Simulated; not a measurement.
# Zr2O: what a guessed cell relaxes into, part 2 of 3

Aim: relax a trial structure of Zr2O and see where it ends.

DFT PBE, scalar-relativistic, plane waves, PAW. The steps go on from the part before.

### 4 Full relaxation

The input, input.yaml:

```yaml
crystal:
  lattice:
    - [0.0, 3.81146267, 3.81146267]
    - [3.81146267, 0.0, 3.81146267]
    - [3.81146267, 3.81146267, 0.0]
  atoms:
    - { symbol: Zr, position: [0.625, 0.125, 0.625] }
    - { symbol: Zr, position: [0.625, 0.625, 0.125] }
    - { symbol: Zr, position: [0.125, 0.625, 0.625] }
    - { symbol: Zr, position: [0.625, 0.625, 0.625] }
    - { symbol: O, position: [0.25, 0.25, 0.25] }
    - { symbol: O, position: [0.0, 0.0, 0.0] }
basis:
  ecutwfc: 420
kpoints:
  mp_grid: { grid: [8, 8, 8] }
hamiltonian:
  xc: pbe
scf:
  occupations: { method: gaussian, width: 0.1 }
output:
  forces: true
  stress: true
  eigenvalues: true
relax:
  adjacent_minimum: "off"
  f_tol: 0.01
  max_steps: 80
  cell: { stress_tol: 0.05 }
```

Started as:

```
dft run input.yaml --threads 1 --pin off --max-ram 2560MiB --backend cpu --events-out ev --progress --plain --runs-dir out
```

Log:

```text
Warning: RAYON_NUM_THREADS=1 ignored (pool sized by the plan → 1); use --threads N
Engine: dft, x86_64-unknown-linux-gnu
Pseudopotentials: kind: paw
Pseudopotential: Zr, paw, valence charge 12, recommended cutoff 420 eV (normal), Zr.paw
Pseudopotential: O, paw, valence charge 6, recommended cutoff 420 eV (normal), O.paw
Functional definition: PBE
  parameter kappa = 0.804
  parameter beta = 0.06672455060314922
  exchange = pbe_x(kappa = kappa, mu = beta*pi^2/3)
  correlation = pbe_c(beta = beta)
Crystal: 6 atoms, lattice volume = 110.740 Å³
Basis set: ecut = 420 eV, 2109 PW (Γ), exchange–correlation on 80×80×80 points (8 copies of the dense FFT grid, shifted against one another)
Bands: 36, of which v1, the nominal top of the filled ones, is band 30 counted from 1 (29 counted from 0)
Symmetry: 48 space group operations
Space group: Fd-3m (ITA 227), of the structure as read, at distance tolerance 4.8e-5 Å
k-points: 29 of 512
Non-local potential: Zr, projectors of the file, l = 0: 3, l = 1: 2, l = 2: 2, l = 3: 2
Non-local potential: O, projectors of the file, l = 0: 2, l = 1: 2, l = 2: 1
PAW form: soft (Blöchl's): semilocal exchange-correlation on the pseudo side does not see the compensation charge
PAW one-centre angular grid: Zr, 590 points (default); XC on 64 Gauss nodes
PAW one-centre angular grid: O, 110 points (default); XC on 64 Gauss nodes
Initial density: superposition of atomic densities (neutral atoms: chi_scale 0, normalization atom), corrected by the library's trained network
Initial wavefunctions: pseudopotential atomic-orbital guess
Functional: x = pbe(κ = 0.804, μ = 0.2195149727645171), c = pbe(β = 0.06672455060314922)
SCF iter   1: F=—  HF=-17860.291091 eV  |F-HF|=—  |Δ(HF+E_count)|=         —  Δρ=1.37e-2  dr2=2.48e-1  ethr=1.77e-3  ⟨swp⟩=5.0  Hψ=4108  notcnv=0
preconditioner: auto → Kerker (q_TF=auto, 2.463 Å⁻¹)  [metal: Δε(μ)=0.028 eV  Ē_g=5.465 eV  σ=0.100 eV  W_gap=0.15  n_scr=26 (ndim 8)  ℏωp=18.7 eV  f_vac=0.000  D(μ)=9.42/eV (n_scr^D=112)]
SCF iter   2: F=—  HF=-17860.247364 eV  |F-HF|=—  |Δ(HF+E_count)|=   4.37e-2  Δρ=7.07e-3  dr2=7.84e-2  ethr=4.14e-4  ⟨swp⟩=1.1  Hψ=1280  notcnv=0
SCF iter   3: F=—  HF=-17860.232469 eV  |F-HF|=—  |Δ(HF+E_count)|=   1.49e-2  Δρ=1.34e-3  dr2=2.90e-3  ethr=1.31e-4  ⟨swp⟩=2.1  Hψ=1400  notcnv=0  defer=2
SCF iter   4: F=—  HF=-17860.232292 eV  |F-HF|=—  |Δ(HF+E_count)|=   1.77e-4  Δρ=4.20e-4  dr2=3.26e-4  ethr=4.83e-6  ⟨swp⟩=2.5  Hψ=1641  notcnv=0  defer=2
SCF iter   5: F=—  HF=-17860.232291 eV  |F-HF|=—  |Δ(HF+E_count)|=   3.74e-7  Δρ=9.73e-5  dr2=1.39e-5  ethr=5.44e-7  ⟨swp⟩=2.2  Hψ=1415  notcnv=0  defer=2
SCF iter   6: F=—  HF=-17860.232289 eV  |F-HF|=—  |Δ(HF+E_count)|=   2.31e-6  Δρ=2.42e-5  dr2=6.06e-7  ethr=2.31e-8  ⟨swp⟩=2.0  Hψ=1664  notcnv=0  defer=14
SCF iter   7: F=-17860.232290 eV  HF=-17860.232290 eV  |F-HF|=1.01e-8  |Δ(HF+E_count)|=   6.03e-7  Δρ=4.70e-6  dr2=2.12e-8  ethr=1.67e-10  ⟨swp⟩=7.6  Hψ=4089  notcnv=0
SCF 1 converged in 7 iterations: F = -17860.232290 eV  dr2 = 2.12e-8
relax step   1: F+E_penalty+E_count = -17860.23228978 eV  Δ(F+E_penalty+E_count) = +0.000e0 eV  max|allowed force component| = 1.388e-17 eV/Å  Δτ_max = 0.0000 Å  P = +3.933 GPa  Ω = 110.740 Å³  (7 SCF iters, dr2 threshold 1.00e-7 eV, accepted)
Crystal: 6 atoms, lattice volume = 119.685 Å³
Basis set: ecut = 420 eV, 2277 PW (Γ), exchange–correlation on 80×80×80 points (8 copies of the dense FFT grid, shifted against one another)
Initial density: handed on by an earlier stage of this run
Initial wavefunctions: those handed on with the density
SCF iter   1: F=—  HF=-17860.646926 eV  |F-HF|=—  |Δ(HF+E_count)|=         —  Δρ=3.39e-2  dr2=2.79e0  ethr=3.10e-3  ⟨swp⟩=6.1  Hψ=3703  notcnv=0
preconditioner: auto → Kerker (q_TF=auto, 2.432 Å⁻¹)  [metal: Δε(μ)=0.008 eV  Ē_g=5.483 eV  σ=0.100 eV  W_gap=0.04  n_scr=26 (ndim 8)  ℏωp=18.0 eV  f_vac=0.000  D(μ)=12.18/eV (n_scr^D=168)]
SCF iter   2: F=—  HF=-17860.367276 eV  |F-HF|=—  |Δ(HF+E_count)|=   2.80e-1  Δρ=1.15e-2  dr2=5.54e-1  ethr=3.10e-3  ⟨swp⟩=1.8  Hψ=1334  notcnv=0  defer=8
SCF iter   3: F=—  HF=-17860.282482 eV  |F-HF|=—  |Δ(HF+E_count)|=   8.48e-2  Δρ=3.41e-3  dr2=3.32e-2  ethr=9.23e-4  ⟨swp⟩=1.9  Hψ=1244  notcnv=0  defer=12
SCF iter   4: F=—  HF=-17860.274349 eV  |F-HF|=—  |Δ(HF+E_count)|=   8.13e-3  Δρ=1.04e-3  dr2=2.90e-3  ethr=5.54e-5  ⟨swp⟩=2.0  Hψ=1540  notcnv=0  defer=13
SCF iter   5: F=—  HF=-17860.274458 eV  |F-HF|=—  |Δ(HF+E_count)|=   1.09e-4  Δρ=4.93e-4  dr2=5.80e-4  ethr=4.83e-6  ⟨swp⟩=2.0  Hψ=1350  notcnv=0  defer=13
SCF iter   6: F=—  HF=-17860.274422 eV  |F-HF|=—  |Δ(HF+E_count)|=   3.60e-5  Δρ=6.69e-5  dr2=5.77e-6  ethr=9.67e-7  ⟨swp⟩=1.9  Hψ=1183  notcnv=0  defer=13
SCF iter   7: F=-17860.274426 eV  HF=-17860.274425 eV  |F-HF|=3.33e-7  |Δ(HF+E_count)|=   3.55e-6  Δρ=1.78e-5  dr2=3.53e-7  ethr=1.00e-9  ⟨swp⟩=8.0  Hψ=4368  notcnv=0
SCF 2 converged in 7 iterations: F = -17860.274426 eV  dr2 = 3.53e-7
relax step   2: F+E_penalty+E_count = -17860.27442582 eV  Δ(F+E_penalty+E_count) = -4.214e-2 eV  max|allowed force component| = 1.002e-16 eV/Å  Δτ_max = 0.0000 Å  P = -1.575 GPa  Ω = 119.685 Å³  energy of the carried Pulay correction = -1.346e-2 eV  (7 SCF iters, dr2 threshold 6.00e-7 eV, accepted)
Crystal: 6 atoms, lattice volume = 116.983 Å³
iter 1 solved again at ethr=4.11e-4 eV; its pass at ethr=3.10e-3 eV (dr2=2.47e-1 eV) is discarded
SCF iter   1: F=—  HF=-17860.322462 eV  |F-HF|=—  |Δ(HF+E_count)|=         —  Δρ=1.03e-2  dr2=2.44e-1  ethr=4.11e-4  ⟨swp⟩=1.0  Hψ=4728  notcnv=0
preconditioner: auto → Kerker (q_TF=auto, 2.441 Å⁻¹)  [metal: Δε(μ)=0.009 eV  Ē_g=5.211 eV  σ=0.100 eV  W_gap=0.05  n_scr=26 (ndim 8)  ℏωp=18.2 eV  f_vac=0.000  D(μ)=8.52/eV (n_scr^D=112)]
SCF iter   2: F=—  HF=-17860.301469 eV  |F-HF|=—  |Δ(HF+E_count)|=   2.10e-2  Δρ=3.93e-3  dr2=5.43e-2  ethr=4.06e-4  ⟨swp⟩=1.0  Hψ=1044  notcnv=0
SCF iter   3: F=—  HF=-17860.293742 eV  |F-HF|=—  |Δ(HF+E_count)|=   7.73e-3  Δρ=8.78e-4  dr2=3.29e-3  ethr=9.06e-5  ⟨swp⟩=1.4  Hψ=1077  notcnv=0
SCF iter   4: F=—  HF=-17860.293035 eV  |F-HF|=—  |Δ(HF+E_count)|=   7.08e-4  Δρ=2.73e-4  dr2=9.65e-5  ethr=5.49e-6  ⟨swp⟩=2.0  Hψ=1339  notcnv=0
SCF iter   5: F=—  HF=-17860.293051 eV  |F-HF|=—  |Δ(HF+E_count)|=   1.67e-5  Δρ=4.62e-5  dr2=2.52e-6  ethr=1.61e-7  ⟨swp⟩=2.0  Hψ=1353  notcnv=0
SCF iter   6: F=-17860.293054 eV  HF=-17860.293054 eV  |F-HF|=1.50e-7  |Δ(HF+E_count)|=   2.68e-6  Δρ=1.20e-5  dr2=1.74e-7  ethr=1.00e-9  ⟨swp⟩=6.1  Hψ=4485  notcnv=0
SCF 3 converged in 6 iterations: F = -17860.293054 eV  dr2 = 1.74e-7
relax step   3: F+E_penalty+E_count = -17860.29305424 eV  Δ(F+E_penalty+E_count) = -1.863e-2 eV  max|allowed force component| = 1.180e-16 eV/Å  Δτ_max = 0.0000 Å  P = -0.137 GPa  Ω = 116.983 Å³  energy of the carried Pulay correction = -9.502e-3 eV  (6 SCF iters, dr2 threshold 6.00e-7 eV, accepted)
Crystal: 6 atoms, lattice volume = 116.733 Å³
iter 1 solved again at ethr=3.61e-6 eV; its pass at ethr=3.10e-3 eV (dr2=2.16e-3 eV) is discarded
SCF iter   1: F=—  HF=-17860.293792 eV  |F-HF|=—  |Δ(HF+E_count)|=         —  Δρ=9.61e-4  dr2=2.14e-3  ethr=3.61e-6  ⟨swp⟩=1.0  Hψ=3741  notcnv=0
preconditioner: auto → Kerker (q_TF=auto, 2.442 Å⁻¹)  [metal: Δε(μ)=0.012 eV  Ē_g=5.282 eV  σ=0.100 eV  W_gap=0.07  n_scr=26 (ndim 8)  ℏωp=18.2 eV  f_vac=0.000  D(μ)=9.75/eV (n_scr^D=112)]
SCF iter   2: F=—  HF=-17860.293605 eV  |F-HF|=—  |Δ(HF+E_count)|=   1.87e-4  Δρ=3.66e-4  dr2=4.78e-4  ethr=3.57e-6  ⟨swp⟩=1.0  Hψ=1044  notcnv=0
SCF iter   3: F=—  HF=-17860.293538 eV  |F-HF|=—  |Δ(HF+E_count)|=   6.78e-5  Δρ=8.32e-5  dr2=2.95e-5  ethr=7.97e-7  ⟨swp⟩=1.4  Hψ=1075  notcnv=0
SCF iter   4: F=—  HF=-17860.293527 eV  |F-HF|=—  |Δ(HF+E_count)|=   1.03e-5  Δρ=2.63e-5  dr2=9.14e-7  ethr=4.91e-8  ⟨swp⟩=2.1  Hψ=1358  notcnv=0
iter 5 did not close the SCF: its close was put off for the readings that it lacked (scf_convergence_deferred on its scf_iter line)
SCF iter   5: F=-17860.293528 eV  HF=-17860.293528 eV  |F-HF|=2.16e-8  |Δ(HF+E_count)|=   1.92e-7  Δρ=4.31e-6  dr2=1.90e-8  ethr=1.52e-9  ⟨swp⟩=2.0  Hψ=1383  notcnv=0
SCF iter   6: F=-17860.293528 eV  HF=-17860.293528 eV  |F-HF|=1.52e-9  |Δ(HF+E_count)|=   2.33e-8  Δρ=1.14e-6  dr2=1.48e-9  ethr=3.16e-11  ⟨swp⟩=2.0  Hψ=3290  notcnv=0
SCF 4 converged in 6 iterations: F = -17860.293528 eV  dr2 = 1.48e-9
relax step   4: F+E_penalty+E_count = -17860.29352764 eV  Δ(F+E_penalty+E_count) = -4.734e-4 eV  max|allowed force component| = 8.789e-17 eV/Å  Δτ_max = 0.0000 Å  P = +0.005 GPa  Ω = 116.733 Å³  energy of the carried Pulay correction = -9.131e-3 eV  (6 SCF iters, dr2 threshold 4.66e-8 eV, accepted)
Initial wavefunctions: pseudopotential atomic-orbital guess (no wavefunctions were taken with the density)
iter 1 solved again at ethr=8.01e-8 eV; its pass at ethr=3.10e-3 eV (dr2=4.81e-5 eV) is discarded
SCF iter   1: F=—  HF=-17860.305105 eV  |F-HF|=—  |Δ(HF+E_count)|=         —  Δρ=3.42e-4  dr2=3.09e-5  ethr=8.01e-8  ⟨swp⟩=3.2  Hψ=7380  notcnv=0
preconditioner: auto → Kerker (q_TF=auto, 2.442 Å⁻¹)  [metal: Δε(μ)=0.013 eV  Ē_g=5.289 eV  σ=0.100 eV  W_gap=0.07  n_scr=26 (ndim 8)  ℏωp=18.2 eV  f_vac=0.000  D(μ)=9.91/eV (n_scr^D=112)]
SCF iter   2: F=—  HF=-17860.305202 eV  |F-HF|=—  |Δ(HF+E_count)|=   9.75e-5  Δρ=1.56e-4  dr2=3.26e-6  ethr=5.16e-8  ⟨swp⟩=2.0  Hψ=1334  notcnv=0
SCF iter   3: F=—  HF=-17860.305238 eV  |F-HF|=—  |Δ(HF+E_count)|=   3.61e-5  Δρ=3.36e-5  dr2=3.43e-7  ethr=5.44e-9  ⟨swp⟩=2.0  Hψ=1429  notcnv=0
SCF iter   4: F=—  HF=-17860.305240 eV  |F-HF|=—  |Δ(HF+E_count)|=   1.44e-6  Δρ=1.72e-6  dr2=1.73e-9  ethr=5.72e-10  ⟨swp⟩=2.0  Hψ=1388  notcnv=0
SCF iter   5: F=—  HF=-17860.305240 eV  |F-HF|=—  |Δ(HF+E_count)|=   1.25e-9  Δρ=3.38e-7  dr2=2.89e-10  ethr=2.88e-12  ⟨swp⟩=2.0  Hψ=1365  notcnv=0
SCF iter   6: F=-17860.305240 eV  HF=-17860.305240 eV  |F-HF|=0.00e0  |Δ(HF+E_count)|=  1.09e-11  Δρ=9.24e-8  dr2=9.60e-12  ethr=1.00e-12  ⟨swp⟩=4.9  Hψ=3433  notcnv=0
SCF 5 converged in 6 iterations: F = -17860.305240 eV  dr2 = 9.60e-12
relax step   5: F+E_penalty+E_count = -17860.30523989 eV  Δ(F+E_penalty+E_count) = -1.171e-2 eV  max|allowed force component| = 9.252e-17 eV/Å  Δτ_max = 0.0000 Å  P = +0.151 GPa  Ω = 116.733 Å³  stress off target by 1.51e-1 GPa  SCF on the basis re-selected at this cell (its energy is not comparable with the rows above)  (6 SCF iters)
basis re-selected at this cell: Δ(F+E_penalty+E_count) = -1.171e-2 eV, ΔP = +0.145 GPa vs the last step (what re-selecting the basis moved, of the pressure what is left beyond the Pulay correction that the steps carried, after the strain that the cell walked since its last selection, with what the two solves' SCF thresholds leave and, on support functions, any second-order correction that the steps lacked; it is no measure of the basis error at this ecutwfc). This SCF's stress stands 1.51e-1 GPa from its target on what of the cell is left free (relax.cell.stress_tol is 5.00e-2 GPa) and its largest allowed force component is 9.25e-17 eV/Å (relax.f_tol is 1.00e-2 eV/Å): not within both, so this SCF does not close the relaxation
Crystal: 6 atoms, lattice volume = 116.993 Å³
iter 1 solved again at ethr=3.95e-6 eV; its pass at ethr=3.10e-3 eV (dr2=2.37e-3 eV) is discarded
SCF iter   1: F=—  HF=-17860.305286 eV  |F-HF|=—  |Δ(HF+E_count)|=         —  Δρ=1.01e-3  dr2=2.36e-3  ethr=3.95e-6  ⟨swp⟩=1.0  Hψ=3741  notcnv=0
preconditioner: auto → Kerker (q_TF=auto, 2.441 Å⁻¹)  [metal: Δε(μ)=0.013 eV  Ē_g=5.287 eV  σ=0.100 eV  W_gap=0.08  n_scr=26 (ndim 8)  ℏωp=18.2 eV  f_vac=0.000  D(μ)=10.12/eV (n_scr^D=112)]
SCF iter   2: F=—  HF=-17860.305080 eV  |F-HF|=—  |Δ(HF+E_count)|=   2.06e-4  Δρ=3.81e-4  dr2=5.21e-4  ethr=3.93e-6  ⟨swp⟩=1.0  Hψ=1044  notcnv=0
SCF iter   3: F=—  HF=-17860.305005 eV  |F-HF|=—  |Δ(HF+E_count)|=   7.48e-5  Δρ=8.73e-5  dr2=3.22e-5  ethr=8.68e-7  ⟨swp⟩=1.3  Hψ=1074  notcnv=0
SCF iter   4: F=—  HF=-17860.304996 eV  |F-HF|=—  |Δ(HF+E_count)|=   9.28e-6  Δρ=2.70e-5  dr2=9.69e-7  ethr=5.36e-8  ⟨swp⟩=2.1  Hψ=1353  notcnv=0
iter 5 did not close the SCF: its close was put off for the readings that it lacked (scf_convergence_deferred on its scf_iter line)
SCF iter   5: F=-17860.304996 eV  HF=-17860.304996 eV  |F-HF|=2.44e-8  |Δ(HF+E_count)|=   2.00e-7  Δρ=4.52e-6  dr2=2.15e-8  ethr=1.61e-9  ⟨swp⟩=2.0  Hψ=1381  notcnv=0
SCF iter   6: F=-17860.304996 eV  HF=-17860.304996 eV  |F-HF|=1.86e-9  |Δ(HF+E_count)|=   2.62e-8  Δρ=1.22e-6  dr2=1.71e-9  ethr=3.58e-11  ⟨swp⟩=2.0  Hψ=3303  notcnv=0
SCF 6 converged in 6 iterations: F = -17860.304996 eV  dr2 = 1.71e-9
relax step   6: F+E_penalty+E_count = -17860.30499608 eV  Δ(F+E_penalty+E_count) = +2.438e-4 eV  max|allowed force component| = 1.149e-16 eV/Å  Δτ_max = 0.0000 Å  P = +0.008 GPa  Ω = 116.993 Å³  energy of the carried Pulay correction = -3.725e-4 eV  (6 SCF iters, dr2 threshold 5.68e-8 eV, accepted)
iter 1 solved again at ethr=1.42e-8 eV; its pass at ethr=3.10e-3 eV (dr2=8.51e-6 eV) is discarded
SCF iter   1: F=—  HF=-17860.305431 eV  |F-HF|=—  |Δ(HF+E_count)|=         —  Δρ=1.31e-5  dr2=4.30e-8  ethr=1.42e-8  ⟨swp⟩=3.9  Hψ=7448  notcnv=0
preconditioner: auto → Kerker (q_TF=auto, 2.441 Å⁻¹)  [metal: Δε(μ)=0.013 eV  Ē_g=5.280 eV  σ=0.100 eV  W_gap=0.07  n_scr=26 (ndim 8)  ℏωp=18.2 eV  f_vac=0.000  D(μ)=9.95/eV (n_scr^D=112)]
SCF iter   2: F=—  HF=-17860.305428 eV  |F-HF|=—  |Δ(HF+E_count)|=   3.92e-6  Δρ=6.10e-6  dr2=6.08e-9  ethr=7.16e-11  ⟨swp⟩=2.0  Hψ=1477  notcnv=0
SCF iter   3: F=—  HF=-17860.305428 eV  |F-HF|=—  |Δ(HF+E_count)|=   1.95e-8  Δρ=1.35e-6  dr2=6.78e-10  ethr=1.01e-11  ⟨swp⟩=2.0  Hψ=1454  notcnv=0
iter 4 did not close the SCF: its close was put off for the readings that it lacked (scf_convergence_deferred on its scf_iter line)
SCF iter   4: F=-17860.305428 eV  HF=-17860.305428 eV  |F-HF|=2.91e-11  |Δ(HF+E_count)|=   1.24e-9  Δρ=1.78e-7  dr2=4.99e-11  ethr=1.13e-12  ⟨swp⟩=2.0  Hψ=1476  notcnv=0
iter 5 did not close the SCF: its close was put off for the readings that it lacked (scf_convergence_deferred on its scf_iter line)
SCF iter   5: F=-17860.305428 eV  HF=-17860.305428 eV  |F-HF|=1.09e-11  |Δ(HF+E_count)|=  2.91e-11  Δρ=6.11e-8  dr2=7.16e-12  ethr=1.00e-12  ⟨swp⟩=1.0  Hψ=1044  notcnv=0
iter 6 did not close the SCF: its close was put off for the readings that it lacked (scf_convergence_deferred on its scf_iter line)
SCF iter   6: F=-17860.305428 eV  HF=-17860.305428 eV  |F-HF|=3.64e-12  |Δ(HF+E_count)|=  7.28e-12  Δρ=1.08e-8  dr2=1.11e-13  ethr=1.00e-12  ⟨swp⟩=1.0  Hψ=1044  notcnv=0
iter 7 did not close the SCF: its close was put off for the readings that it lacked (scf_convergence_deferred on its scf_iter line)
SCF iter   7: F=-17860.305428 eV  HF=-17860.305428 eV  |F-HF|=0.00e0  |Δ(HF+E_count)|=    0.00e0  Δρ=2.73e-9  dr2=1.65e-14  ethr=1.00e-12  ⟨swp⟩=1.0  Hψ=1044  notcnv=0
SCF iter   8: F=-17860.305428 eV  HF=-17860.305428 eV  |F-HF|=7.28e-12  |Δ(HF+E_count)|=  7.28e-12  Δρ=7.79e-10  dr2=4.37e-16  ethr=1.00e-12  ⟨swp⟩=2.1  Hψ=2356  notcnv=0
SCF 7 converged in 8 iterations: F = -17860.305428 eV  dr2 = 4.37e-16
relax step   7: F+E_penalty+E_count = -17860.30542755 eV  Δ(F+E_penalty+E_count) = -4.315e-4 eV  max|allowed force component| = 1.064e-16 eV/Å  Δτ_max = 0.0000 Å  P = +0.010 GPa  Ω = 116.993 Å³  stress off target by 1.04e-2 GPa  SCF on the basis re-selected at this cell (its energy is not comparable with the rows above)  (8 SCF iters)
basis re-selected at this cell: Δ(F+E_penalty+E_count) = -4.315e-4 eV, ΔP = +0.002 GPa vs the last step (what re-selecting the basis moved, of the pressure what is left beyond the Pulay correction that the steps carried, after the strain that the cell walked since its last selection, with what the two solves' SCF thresholds leave and, on support functions, any second-order correction that the steps lacked; it is no measure of the basis error at this ecutwfc). This SCF's stress stands 1.04e-2 GPa from its target on what of the cell is left free (relax.cell.stress_tol is 5.00e-2 GPa) and its largest allowed force component is 1.06e-16 eV/Å (relax.f_tol is 1.00e-2 eV/Å): within both
SCF converged after 8 iterations
Free energy (F): -17860.305428 eV
Harris-Foulkes:  -17860.305428 eV  (|F-HF|=7.28e-12)
Internal energy: -17860.255660 eV  (E = F + TS)
E sigma→0 (E₀):  -17860.280544 eV
Entropy (-TS):   -0.049768 eV (-8.295 meV/atom)
Fermi energy:    11.436868 eV
--- Per-component energies (eV) ---
  E_band       = -461.407524
  E_kinetic    = 1684.397590
  E_local      = -3599.334154  (includes V_loc(G=0)·N_el)
  E_nonlocal   = 428.831282
  E_hartree    = 1184.082768
  E_xc         = -792.213339
  E_vxc        = -949.581865  (∫ρ·V_xc dr)
  E_paw        = -12132.976945  (= ΣΔE_a)
  E_vpaw       = -393.890444  (= ΣTr[D̂ρ^β])
  E_aug_tail   = 0.004531  (compensation charges beyond the density's cutoff)
  E_ewald      = -4633.047392
  E_smearing   = -0.049768  (= −TS)
  E_closure    = 0.000000  (closes the sum)
  Σ components = -17860.305428   (vs F -17860.305428, Δ=0.00e0)
--- Forces (eV/Å), atoms counted from 1 ---
  atom   1  Zr     0.00000000     0.00000000     0.00000000
  atom   2  Zr     0.00000000     0.00000000    -0.00000000
  atom   3  Zr     0.00000000    -0.00000000     0.00000000
  atom   4  Zr     0.00000000    -0.00000000    -0.00000000
  atom   5  O      0.00000000     0.00000000     0.00000000
  atom   6  O     -0.00000000    -0.00000000    -0.00000000
  max |Σ_I F_I| component: 1.85e-17 eV/Å
--- Stress (GPa, compression-positive) ---
        0.010428      -0.000000      -0.000000
       -0.000000       0.010428       0.000000
       -0.000000      -0.000000       0.010428
  P = ⅓ Tr σ = 0.0104 GPa (0.104 kbar)
--- Band table (eV; the first three rows and the last of 29) ---
  k-point 0: bands = ["-37.4814", "-36.9588", "-36.9588", "-36.9588", "-17.1336", "-16.0372", "-16.0372", "-16.0372", "-15.6815", "-15.6815", "-14.6589", "-14.6589", "-14.6589", "-14.1515", "-14.1515", "-14.1515", "-5.4984", "-5.1859", "6.7851", "7.6747", "7.6747", "7.6747", "9.1577", "9.1577", "9.1577", "9.1714", "9.1714", "9.1714", "9.5086", "10.3598", "10.3598", "12.2982", "12.2982", "12.2982", "15.4896", "15.4896"]
  k-point 1: bands = ["-37.4674", "-36.9745", "-36.9589", "-36.9589", "-17.0702", "-16.0191", "-16.0076", "-16.0076", "-15.6667", "-15.6667", "-14.6990", "-14.6990", "-14.6588", "-14.2607", "-14.1659", "-14.1659", "-5.4848", "-5.1958", "6.9597", "7.7447", "7.7447", "7.7878", "8.5892", "9.0329", "9.0329", "9.3345", "9.3988", "9.3988", "10.1117", "10.4637", "10.4637", "12.1564", "12.2832", "12.2832", "15.1555", "15.1555"]
  k-point 2: bands = ["-37.4293", "-37.0167", "-36.9591", "-36.9591", "-16.9082", "-15.9484", "-15.9408", "-15.9408", "-15.6067", "-15.6067", "-14.8215", "-14.8215", "-14.6586", "-14.5595", "-14.1945", "-14.1945", "-5.4499", "-5.2216", "7.3454", "7.9184", "7.9274", "7.9274", "8.3506", "8.9554", "8.9554", "9.6200", "9.6834", "9.6834", "10.8405", "10.8405", "10.8842", "11.8128", "12.2694", "12.2694", "14.2347", "14.3645"]
  k-point 28: bands = ["-37.2274", "-37.2274", "-36.9600", "-36.9600", "-16.1126", "-16.1126", "-15.7173", "-15.7173", "-15.3196", "-15.3196", "-15.2968", "-15.2968", "-14.8800", "-14.8800", "-14.4081", "-14.4081", "-5.3246", "-5.3246", "7.8126", "7.8126", "8.5583", "8.5583", "9.2023", "9.2023", "9.8361", "9.8361", "10.3815", "10.3815", "11.2459", "11.2459", "11.7984", "11.7984", "12.6681", "12.6681", "12.7816", "12.7816"]
--- Relaxed structure (5 steps of the walk, 5 accepted, 2 SCFs on fresh bases) ---
  F+E_penalty+E_count = -17860.30542755 eV   max|allowed force component| = 1.064e-16 eV/Å   (the final SCF, on the basis selected at the relaxed cell)
  cell:  # Å, volume = 116.9928 Å³
    - [4.45845053137801e-34, 3.881888789241696, 3.881888789241696]
    - [3.881888789241696, 4.5858348270116615e-34, 3.881888789241696]
    - [3.881888789241696, 3.881888789241696, 1.0827665569903128e-34]
  atoms:
    - { symbol: Zr, position: [0.625, 0.125, 0.625] }
    - { symbol: Zr, position: [0.625, 0.625, 0.125] }
    - { symbol: Zr, position: [0.125, 0.625, 0.625] }
    - { symbol: Zr, position: [0.625, 0.625, 0.625] }
    - { symbol: O, position: [0.25, 0.25, 0.25] }
    - { symbol: O, position: [1.7689352586045458e-34, -4.3085912871840574e-34, 3.907661322147663e-35] }
```

Wall time 34 s (1 thread of Intel Xeon Platinum 8488C (Sapphire Rapids), shared host); peak memory 0.5 GiB.

Step by step:

```
step  energy from step 1 (eV/cell)  largest force component (eV/Å)  pressure (GPa)  volume (Å³)
   1                        0.0000                          0.0000            3.93       110.74
   2                       -0.0421                          0.0000           -1.58       119.68
   3                       -0.0608                          0.0000           -0.14       116.98
   4                       -0.0612                          0.0000            0.01       116.73
   5                       -0.0730                          0.0000            0.15       116.73
   6                       -0.0727                          0.0000            0.01       116.99
   7                       -0.0731                          0.0000            0.01       116.99
```

Step 1 is the start. Steps 5, 7 each repeat the geometry before them on a plane-wave basis chosen anew, so the energy can jump there without any move.

Lengths and angles in the start's conventional setting:

|  | before | after | change |
| --- | --- | --- | --- |
| a (Å) | 7.623 | 7.764 | +1.8 % |
| b (Å) | 7.623 | 7.764 | +1.8 % |
| c (Å) | 7.623 | 7.764 | +1.8 % |
| volume (Å³/atom) | 18.46 | 19.50 | +5.6 % |
| shortest distance (Å) | 2.695 | 2.745 | +1.8 % |
| space group (0.01 Å) | Fd-3m | Fd-3m | same |

The run keeps the 48 symmetry operations of the start, so it could not have lowered the symmetry.

(Part 2 of 3 ends here.)
